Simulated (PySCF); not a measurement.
**Germanium difluoride (GeF2): geometry, NMR shifts, spin-spin couplings, electronic excitations and core binding energies**

Aim: predict the NMR shifts, spin-spin couplings, electronic excitations and core binding energies of Germanium difluoride (GeF2) (`[F][Ge][F]`).

The runs use PySCF 2.14.0, with density-fitted response routines of our own; the level of theory stands in each step. All values are computed, except where a source is named. Atoms count from 0, in the outputs and in this text.

**Measured values to compare with.**

NIST CCCBDB Release 22 (SRD 101), experimental dipoles reports, for the gas: dipole moment 2.61 D.

How close the calculation comes is told below.

## (1) The molecule as given

3 atoms, charge 0, multiplicity 1; geometry from: GFN2-xTB. The atoms were then displaced at random by about 0.03 Å, so the start is not that level's minimum.

Bonds of the start (Å): F0–Ge1 1.79, Ge1–F2 1.76.

## (2) Optimising the geometry at PBE0-D3(BJ)/def2-SVP

What the job is given:

```
{"job": {"xc": "PBE0", "basis": "def2-SVP", "d3": "d3bj", "grid": 1, "shake": 0.03, "kind": "geom"}, "charge": 0, "multiplicity": 1}
F     -1.251040    -0.490830     0.009240
Ge    -0.011810     0.797860    -0.032490
F      1.269410    -0.409310    -0.021740
```

Command:

```bash
$ OMP_NUM_THREADS=1 python probes_run.py task.json out
```

The driver reads the jobs from task.json and runs them one after another.

Output:

```text
step   0  E = -2275.88699911  max force = 0.029981
step   1  E = -2275.88935734  max force = 0.002242
step   2  E = -2275.88936929  max force = 0.000198
optimisation converged
```

Run time: 3.2 s. Hardware: 1 thread of Arm Neoverse V1, shared host; peak memory 0.26 GiB.

Step by step:

| step | energy from step 0 (eV) | largest force component (eV/Å) |
| --- | --- | --- |
| 0 | 0.0000 | 1.5417 |
| 1 | -0.0642 | 0.1153 |
| 2 | -0.0645 | 0.0102 |

Close pairs (by a distance rule), those that changed most:

```csv
bond,before (Å),after (Å),change (Å)
F0–Ge1,1.788,1.747,-0.041
Ge1–F2,1.760,1.747,-0.013
```

The final coordinates are the input of the step that follows.

| at the end point | value |
| --- | --- |
| point group (found at 0.08 Å tolerance) | C2v |
| rotational constants (GHz, main isotopes) | 15.074, 7.749, 5.118 |
| dipole moment (D) | 2.34 |

## (3) Shielding tensors: PBE0/pcSseg-1

What the job is given:

```
{"job": {"kind": "nmr", "xc": "PBE0", "basis": "pcSseg-1"}, "charge": 0, "multiplicity": 1}
F     -1.296890    -0.454528     0.003061
Ge    -0.018866     0.736010    -0.029628
F      1.322316    -0.383761    -0.018423
```

Level: GIAO PBE0/pcSseg-1 NMR shielding, non-relativistic, gas phase.

Output:

```text
coarse grid: 18016 points
cycle   1  E = -2275.9167741447  dE = -5.850e-01  |g| = 1.177e+00  |ddm| = 1.603e+00
cycle   2  E = -2275.4424772397  dE =  4.743e-01  |g| = 2.066e+00  |ddm| = 1.641e+00
cycle   3  E = -2276.0718623555  dE = -6.294e-01  |g| = 2.420e-01  |ddm| = 1.116e+00
cycle   4  E = -2276.0797624829  dE = -7.900e-03  |g| = 7.071e-02  |ddm| = 1.428e-01
cycle   5  E = -2276.0801784022  dE = -4.159e-04  |g| = 6.358e-03  |ddm| = 3.799e-02
cycle   6  E = -2276.0801849514  dE = -6.549e-06  |g| = 5.601e-04  |ddm| = 5.386e-03
final grid: 36248 points
cycle   7  E = -2276.0802246188  dE = -1.197e-07  |g| = 5.945e-04  |ddm| = 8.758e-04
cycle   8  E = -2276.0802245522  dE =  6.663e-08  |g| = 8.822e-04  |ddm| = 6.426e-04
cycle   9  E = -2276.0802246627  dE = -1.104e-07  |g| = 1.275e-04  |ddm| = 4.356e-04
cycle  10  E = -2276.0802246646  dE = -1.956e-09  |g| = 2.076e-05  |ddm| = 6.011e-05
cycle  11  E = -2276.0802246647  dE = -5.957e-11  |g| = 6.463e-06  |ddm| = 1.572e-05
converged SCF energy = -2276.0802246647

GIAO shielding tensors (ppm)
atom      isotropic    diamagn.    paramagn.     s11        s22        s33       span
  0 F       96.949     479.062    -382.113   -247.072    186.791    351.129    598.201
  1 Ge    1345.988    2753.290   -1407.301    992.468   1298.894   1746.602    754.134
  2 F       96.890     479.058    -382.168   -247.224    186.722    351.172    598.396
```

Run time: 3.5 s. Hardware: 1 thread of Arm Neoverse V1, shared host; peak memory 0.31 GiB.

Shifts follow as δ = σ(reference) − σ, with reference shieldings (ppm) from runs at the same level and on the same kind of geometry: ¹⁹F CFCl3 177.2, ⁷³Ge GeMe4 1330. The references are single molecules in the gas phase, so shifts against H2O, NH3, PH3, H3PO4 or CFCl3 are not on the usual liquid scales and can be off by tens of ppm. Atoms listed in one row are averaged.

```
 atoms              environment  σ (ppm)  δ (ppm)
F0, F2    fluorine bonded to Ge     96.9     80.3
   Ge1  germanium bonded to 2 F     1346      -16
```

Charges from the same density, by scheme (e):

```
 atoms  Mulliken    IAO  Hirshfeld  ESP fit
F0, F2     -0.48  -0.51      -0.26    -0.24
   Ge1      0.96   1.02       0.52     0.48
```

Mayer bond orders: F0–Ge1 0.86, Ge1–F2 0.86.

Orbitals, density, ELF and potential are computed afterwards from the orbital file.

Frontier orbitals at PBE0/pcSseg-1, with the share of their density that lies nearest to each atom:

```csv
orbital,energy (eV),lies on
HOMO,-8.96,"Ge1 65 %; F0, F2 about 18 % each"
LUMO,-2.62,"Ge1 79 %; F0, F2 about 11 % each"
```

ELF in a plane through or near 3 of the atoms.

Values, 10 rows by 14 columns:
```
0.00 0.00 0.00 0.00 0.00 0.02 0.09 0.12 0.06 0.01 0.00 0.00 0.00 0.00
0.00 0.00 0.00 0.00 0.25 0.85 0.97 0.97 0.94 0.62 0.04 0.00 0.00 0.00
0.00 0.00 0.00 0.05 0.60 0.90 0.89 0.86 0.91 0.84 0.23 0.01 0.00 0.00
0.00 0.00 0.00 0.01 0.09 0.39 0.42 0.68 0.19 0.28 0.04 0.00 0.00 0.00
0.00 0.00 0.03 0.31 0.42 0.22 0.66 0.42 0.17 0.35 0.40 0.15 0.00 0.00
0.00 0.00 0.18 0.72 0.66 0.73 0.28 0.14 0.69 0.37 0.85 0.44 0.03 0.00
0.00 0.00 0.11 0.57 0.85 0.84 0.32 0.05 0.71 0.86 0.77 0.30 0.02 0.00
0.00 0.00 0.01 0.12 0.31 0.33 0.07 0.00 0.23 0.35 0.22 0.04 0.00 0.00
0.00 0.00 0.00 0.00 0.00 0.00 0.00 0.00 0.00 0.00 0.00 0.00 0.00 0.00
0.00 0.00 0.00 0.00 0.00 0.00 0.00 0.00 0.00 0.00 0.00 0.00 0.00 0.00
```
The map spans 7.8 Å across and 6.7 Å up, centred on the molecule. Atoms in the plane (x, y in Å): F0 (1.3, -0.4), Ge1 (0.0, 0.8), F2 (-1.3, -0.4).

log10 of the density (e/Å³) in the same plane.

Ten even steps from '0' (-4.0) to '9' (2.8):
```
0000000011122222211100000000
0000000112222222222110000000
0000001122333333332211000000
0000011223334444333221100000
0000012233445555443322110000
0000112334455555544322110000
0000122334556777554432210000
0001223444567998654443221000
0001234455567887655544321000
0002345566656666566655432000
0012345677665555667765432100
0012345678765445677765432100
0002345566654444566654432000
0001234555544334455554321000
0000123344433223344433210000
0000012233322222233322100000
0000000111110000111110000000
0000000000000000000000000000
0000000000000000000000000000
0000000000000000000000000000
```
The map spans 7.8 Å across and 6.7 Å up, centred on the molecule. Atoms in the plane (x, y in Å): F0 (1.3, -0.4), Ge1 (0.0, 0.8), F2 (-1.3, -0.4).

On the surface of density 0.002 e/bohr³ the electrostatic potential runs, from the 1st to the 99th percentile, from -1.22 V near F2 to 2.53 V near Ge1.

## (4) Spin-spin couplings: B3LYP/pcSseg-1+pcJ-1

What the job is given:

```
{"job": {"kind": "j", "xc": "B3LYP", "basis": "pcJ-1"}, "charge": 0, "multiplicity": 1}
F     -1.296890    -0.454528     0.003061
Ge    -0.018866     0.736010    -0.029628
F      1.322316    -0.383761    -0.018423
```

Method: B3LYP/pcJ-1 Ge:pcSseg-1 indirect spin-spin coupling, non-relativistic, gas phase.

Output:

```text
coarse grid: 18016 points
cycle   1  E = -2276.4202016444  dE = -5.593e-01  |g| = 1.260e+00  |ddm| = 1.588e+00
cycle   2  E = -2275.7014024866  dE =  7.188e-01  |g| = 2.450e+00  |ddm| = 1.825e+00
cycle   3  E = -2276.5899995666  dE = -8.886e-01  |g| = 3.064e-01  |ddm| = 1.313e+00
cycle   4  E = -2276.6024780752  dE = -1.248e-02  |g| = 8.981e-02  |ddm| = 1.822e-01
cycle   5  E = -2276.6031296933  dE = -6.516e-04  |g| = 1.141e-02  |ddm| = 5.028e-02
cycle   6  E = -2276.6031539460  dE = -2.425e-05  |g| = 8.917e-04  |ddm| = 1.059e-02
cycle   7  E = -2276.6031540191  dE = -7.301e-08  |g| = 6.492e-04  |ddm| = 8.940e-04
final grid: 36248 points
cycle   8  E = -2276.6032190934  dE =  8.534e-08  |g| = 1.357e-03  |ddm| = 1.060e-03
cycle   9  E = -2276.6032182738  dE =  8.195e-07  |g| = 2.712e-03  |ddm| = 1.848e-03
cycle  10  E = -2276.6032193645  dE = -1.091e-06  |g| = 3.645e-05  |ddm| = 1.237e-03
cycle  11  E = -2276.6032193646  dE = -9.550e-11  |g| = 1.036e-05  |ddm| = 2.334e-05
converged SCF energy = -2276.6032193646

Indirect spin-spin couplings (Hz)
  i      j    bonds     total        FC       PSO       DSO        SD
  0 F    2 F    2   -295.793   -21.810  -291.833    -1.235    19.085
```

Run time: 2.7 s. Hardware: 1 thread of Arm Neoverse V1, shared host; peak memory 0.35 GiB.

A choice of the couplings up to four bonds, sorted by the number of bonds, with means over like pairs; isotopes 19F:

| pair | bonds | J (Hz) | Fermi contact (Hz) |
| --- | --- | --- | --- |
| F0–F2 | 2 | -295.8 | -21.8 |

The response was solved for the nuclei of F alone, so couplings that need other nuclei can be missing.

Quadrupole couplings from the field gradients of the same density:

| atom | isotope | eQq/h (MHz) | η |
| --- | --- | --- | --- |
| Ge1 | 73Ge | -136.5 | 0.74 |

## (5) Ultraviolet spectrum: CAM-B3LYP/def2-SVPD

What the job is given:

```
{"job": {"kind": "uv", "xc": "CAM-B3LYP", "basis": "def2-SVPD", "ip": true}, "charge": 0, "multiplicity": 1}
F     -1.296890    -0.454528     0.003061
Ge    -0.018866     0.736010    -0.029628
F      1.322316    -0.383761    -0.018423
```

Method: TDDFT CAM-B3LYP/def2-SVPD, vertical, gas phase, core orbitals frozen in the response.

Output:

```text
coarse grid: 18016 points
cycle   1  E = -2276.3141548242  dE = -6.098e-01  |g| = 8.613e-01  |ddm| = 1.863e+00
cycle   2  E = -2276.1230003098  dE =  1.912e-01  |g| = 1.434e+00  |ddm| = 1.713e+00
cycle   3  E = -2276.4458846799  dE = -3.229e-01  |g| = 6.531e-02  |ddm| = 8.949e-01
cycle   4  E = -2276.4462986565  dE = -4.140e-04  |g| = 3.029e-02  |ddm| = 8.616e-02
cycle   5  E = -2276.4464100235  dE = -1.114e-04  |g| = 2.807e-03  |ddm| = 2.439e-02
cycle   6  E = -2276.4464125986  dE = -2.575e-06  |g| = 6.191e-04  |ddm| = 6.363e-03
final grid: 36248 points
cycle   7  E = -2276.4463973658  dE = -2.599e-07  |g| = 6.133e-04  |ddm| = 2.536e-03
cycle   8  E = -2276.4463973318  dE =  3.402e-08  |g| = 8.455e-04  |ddm| = 8.642e-04
cycle   9  E = -2276.4463974370  dE = -1.052e-07  |g| = 4.502e-05  |ddm| = 5.275e-04
cycle  10  E = -2276.4463974379  dE = -9.295e-10  |g| = 2.859e-05  |ddm| = 1.326e-04
converged SCF energy = -2276.4463974379

Static polarisability (au): isotropic 29.257, principal 26.761 29.189 31.822

Singlet excitations
state   eV       nm        f      main configurations
  1   5.5107    225.0   0.11436   H->L 0.98
  2   7.0883    174.9   0.00000   H-1->L 0.99
  3   7.7434    160.1   0.02874   H-2->L 0.65, H->L+1 0.33
  4   8.2065    151.1   0.01743   H-4->L 0.98
  5   8.4436    146.8   0.10049   H-3->L 0.45, H->L+2 0.36, H->L+3 0.17
  6   8.4911    146.0   0.35908   H->L+1 0.63, H-2->L 0.30
  7   8.8175    140.6   0.00000   H-5->L 0.98
  8   8.9010    139.3   0.29710   H-3->L 0.47, H->L+3 0.24, H->L+2 0.20
  9   9.1570    135.4   0.00902   H->L+3 0.56, H->L+2 0.42
 10   9.9232    124.9   0.04494   H-1->L+1 0.90

Triplet excitations (Tamm-Dancoff, eV): 3.6900 6.4010 6.9345 7.0813
Vertical ionisation energy (delta-SCF) = 11.9959 eV
Vertical electron affinity (delta-SCF) = 0.5642 eV
```

Run time: 8.9 s. Hardware: 1 thread of Arm Neoverse V1, shared host; peak memory 0.35 GiB.

The orbitals next to the gap, with their largest atomic shares:

| orbital | eV | atoms |
| --- | --- | --- |
| HOMO−3 | -13.95 | F0 45 %, F2 45 %, Ge1 10 % |
| HOMO−2 | -13.25 | F2 48 %, F0 48 %, Ge1 4 % |
| HOMO−1 | -12.91 | F2 49 %, F0 49 % |
| HOMO | -10.55 | Ge1 60 %, F2 20 %, F0 20 % |
| LUMO | -1.70 | Ge1 75 %, F0 12 %, F2 12 % |
| LUMO+1 | 0.71 | Ge1 70 %, F0 15 %, F2 15 % |
| LUMO+2 | 1.29 | Ge1 77 %, F0 12 %, F2 12 % |

With each of the 10 states as a Gaussian band of 0.4 eV half-width at 1/e, the curve within the window shown has maxima at 225 nm (ε 4,600), 144 nm (ε 24,000), 125 nm (ε 1,800) L/(mol cm). Beyond the last state computed it falls off for lack of states. The curve at chosen wavelengths:

```json
{"nm": "121", "ε (L/mol/cm)": "1037"}
{"nm": "126", "ε (L/mol/cm)": "1785"}
{"nm": "131", "ε (L/mol/cm)": "2609"}
{"nm": "137", "ε (L/mol/cm)": "13975"}
{"nm": "142", "ε (L/mol/cm)": "23150"}
{"nm": "147", "ε (L/mol/cm)": "21539"}
{"nm": "152", "ε (L/mol/cm)": "10540"}
{"nm": "158", "ε (L/mol/cm)": "2782"}
{"nm": "163", "ε (L/mol/cm)": "1218"}
{"nm": "168", "ε (L/mol/cm)": "499"}
{"nm": "173", "ε (L/mol/cm)": "135"}
{"nm": "179", "ε (L/mol/cm)": "16"}
{"nm": "184", "ε (L/mol/cm)": "2"}
{"nm": "189", "ε (L/mol/cm)": "6"}
{"nm": "194", "ε (L/mol/cm)": "40"}
{"nm": "200", "ε (L/mol/cm)": "258"}
{"nm": "205", "ε (L/mol/cm)": "805"}
{"nm": "210", "ε (L/mol/cm)": "1829"}
{"nm": "215", "ε (L/mol/cm)": "3147"}
{"nm": "221", "ε (L/mol/cm)": "4390"}
{"nm": "226", "ε (L/mol/cm)": "4602"}
{"nm": "231", "ε (L/mol/cm)": "4024"}
{"nm": "236", "ε (L/mol/cm)": "3002"}
{"nm": "242", "ε (L/mol/cm)": "1761"}
{"nm": "247", "ε (L/mol/cm)": "991"}
{"nm": "252", "ε (L/mol/cm)": "502"}
```

Leading natural transition orbitals of singlet state 6: the hole lies on Ge1 64 %; F0, F2 about 18 % each; the particle on Ge1 63 %; F0, F2 about 19 % each.

Leading natural transition orbitals of singlet state 1: the hole lies on Ge1 50 %; F0, F2 about 25 % each; the particle on Ge1 78 %; F0, F2 about 11 % each.

Ground-state properties from the same run:

```
           property  computed  measured
  dipole moment (D)      2.72      2.61
polarisability (Å³)      4.34         –
 HOMO–LUMO gap (eV)      8.85         –
      −ε(HOMO) (eV)     10.55         –
```

Measured: gas; NIST CCCBDB Release 22 (SRD 101), experimental dipoles.

## (6) NMR shieldings: B97-2/pcSseg-2

What the job is given:

```
{"job": {"kind": "nmr", "xc": "B97-2", "basis": "pcSseg-2", "pop": false}, "charge": 0, "multiplicity": 1}
F     -1.296890    -0.454528     0.003061
Ge    -0.018866     0.736010    -0.029628
F      1.322316    -0.383761    -0.018423
```

With the program's defaults for keys left out, this is: GIAO B97-2/pcSseg-2 NMR shielding, non-relativistic, gas phase.

Output:

```text
coarse grid: 18016 points
cycle   1  E = -2277.2054451833  dE = -5.756e-01  |g| = 1.247e+00  |ddm| = 1.414e+00
cycle   2  E = -2276.5291863423  dE =  6.763e-01  |g| = 2.405e+00  |ddm| = 1.413e+00
cycle   3  E = -2277.3706132359  dE = -8.414e-01  |g| = 2.454e-01  |ddm| = 9.993e-01
cycle   4  E = -2277.3788370362  dE = -8.224e-03  |g| = 1.142e-01  |ddm| = 1.405e-01
cycle   5  E = -2277.3798099328  dE = -9.729e-04  |g| = 1.044e-02  |ddm| = 3.882e-02
cycle   6  E = -2277.3798222543  dE = -1.232e-05  |g| = 1.266e-03  |ddm| = 5.627e-03
cycle   7  E = -2277.3798224901  dE = -2.358e-07  |g| = 5.415e-04  |ddm| = 9.892e-04
final grid: 36248 points
cycle   8  E = -2277.3796977388  dE = -3.649e-07  |g| = 8.928e-04  |ddm| = 1.137e-03
cycle   9  E = -2277.3796974268  dE =  3.119e-07  |g| = 1.677e-03  |ddm| = 9.555e-04
cycle  10  E = -2277.3796978564  dE = -4.295e-07  |g| = 6.378e-05  |ddm| = 6.338e-04
cycle  11  E = -2277.3796978567  dE = -3.301e-10  |g| = 2.721e-05  |ddm| = 3.181e-05
converged SCF energy = -2277.3796978567

GIAO shielding tensors (ppm)
atom      isotropic    diamagn.    paramagn.     s11        s22        s33       span
  0 F      121.446     471.558    -350.112   -198.381    198.741    363.977    562.358
  1 Ge    1378.198    2754.053   -1375.855   1037.659   1322.978   1773.958    736.299
  2 F      121.383     471.554    -350.172   -198.528    198.671    364.006    562.534
```

Wall time 4.2 s (1 thread of Arm Neoverse V1, shared host); peak memory 0.53 GiB.

Key values: δ F0 56.0, Ge1 -50 ppm (means over like atoms).

## (7) X-ray photoelectron lines: SCAN, X2C

What the job is given:

```
{"job": {"kind": "xps"}, "charge": 0, "multiplicity": 1}
F     -1.296890    -0.454528     0.003061
Ge    -0.018866     0.736010    -0.029628
F      1.322316    -0.383761    -0.018423
```

With the program's defaults for keys left out, this is: delta-SCF UKS SCAN, pcX-2 on the ionised atom, pcseg-1 elsewhere, spin-free X2C.

Output:

```text
ground state, core basis on atom 0 (F), 86 functions
  cycle   1  E = -2293.73416712  |g| = 8.95e-01
  cycle   2  E = -2292.62375590  |g| = 2.62e+00
  cycle   3  E = -2293.86226838  |g| = 2.09e-01
  cycle   4  E = -2293.86134335  |g| = 2.49e-01
  cycle   5  E = -2293.87080171  |g| = 3.59e-02
  cycle   6  E = -2293.87105608  |g| = 3.79e-03
  cycle   7  E = -2293.87106296  |g| = 6.85e-04
  cycle   8  E = -2293.87106014  |g| = 1.43e-04
  E(ground) = -2293.99365967 Eh
hole in F 1s of atom 0
  cycle   1  E = -2267.53224283  |g| = 2.59e+00
  cycle   2  E = -2267.48006062  |g| = 2.16e+00
  cycle   3  E = -2268.37617817  |g| = 4.48e-01
  cycle   4  E = -2268.20588620  |g| = 8.08e-01
  cycle   5  E = -2268.44049020  |g| = 3.69e-02
  cycle   6  E = -2268.44111621  |g| = 1.66e-02
  cycle   7  E = -2268.44123285  |g| = 2.73e-03
  cycle   8  E = -2268.44123602  |g| = 9.35e-04
  cycle   9  E = -2268.44123568  |g| = 1.62e-04
  E(ion) = -2268.57216025 Eh   <S^2> = 0.7577   hole on atom = 1.000   binding energy = 691.754 eV
```

It took 1.1 s on 1 thread of Arm Neoverse V1, shared host; peak memory 0.29 GiB.

The holes in one table. −ε is the ground-state orbital energy:

```
     hole  stands for            environment  ΔSCF (eV)  −ε (eV)   ⟨S²⟩
F1s on F0      F0, F2  fluorine bonded to Ge     691.75    666.3  0.758
```

Each hole run stands for the others of its class of like atoms.

## (8) Side by side: NMR shifts

Shifts (ppm), means over like atoms, with basis size and wall time:

```csv
run,F0,Ge1,functions,time
PBE0/pcSseg-1,80.3,-16,75,3.5 s
B97-2/pcSseg-2,56.0,-50,135,4.2 s
```

## (9) What came out

```
                                                                 quantity                        value
                                                              point group                          C2v
                                     rotational constants (main isotopes)        15.07, 7.75, 5.12 GHz
¹⁹F shifts against CFCl3 (PBE0/pcSseg-1, means over atoms taken as alike)                     80.3 ppm
                                ⁷³Ge shifts against GeMe4 (PBE0/pcSseg-1)                      -16 ppm
                                    surface potential, 1st and 99th percentile           -1.22 V and 2.53 V
                     largest coupling of the table (B3LYP/pcSseg-1+pcJ-1)     ²J(F,F) F0–F2, -295.8 Hz
                                     lowest singlet (CAM-B3LYP/def2-SVPD)  5.51 eV (225 nm), f = 0.114
                                 brightest single state of those computed  state 6, 8.49 eV, f = 0.359
                                                           lowest triplet                      3.69 eV
                                        vertical ionisation energy (ΔSCF)                     12.00 eV
                                        vertical electron affinity (ΔSCF)                      0.56 eV
                                         F1s binding energies, SCAN/pcX-2                 F0 691.75 eV
                                                range of the shift of Ge1               -50 to -16 ppm
```

The start was shaken at random, so part of the energy gained undoes that. Over 2 steps the energy fell by 0.064 eV; of the close pairs, F0–Ge1 changed most, 1.788 to 1.747 Å. At PBE0/pcSseg-1: The widest tensor belongs to Ge1: span 754 ppm, with a paramagnetic part of -1407 ppm. At PBE0/pcSseg-1, counted by nearest atom on the grid, the HOMO lies on Ge1 65 %; F0, F2 about 18 % each, the LUMO on Ge1 79 %; F0, F2 about 11 % each. In the run at B3LYP/pcSseg-1+pcJ-1, the largest coupling of the table is F0–F2, -295.8 Hz, of which the Fermi-contact term gives -21.8 Hz. Density functionals describe couplings to fluorine poorly, F–F couplings above all, so those rows are rough. The lowest singlet, at 5.51 eV, is HOMO→LUMO 0.98 and is bright; of the 10 states computed, the strongest absorption comes from state 6 at 8.49 eV. The lowest triplet lies 1.82 eV below the lowest singlet (triplets in Tamm-Dancoff, singlets in full TDDFT). The dipole moment, 2.72 D, compares with 2.61 D measured. Spin-orbit coupling is left out, which matters for shieldings and couplings at and beside the heavy atoms.
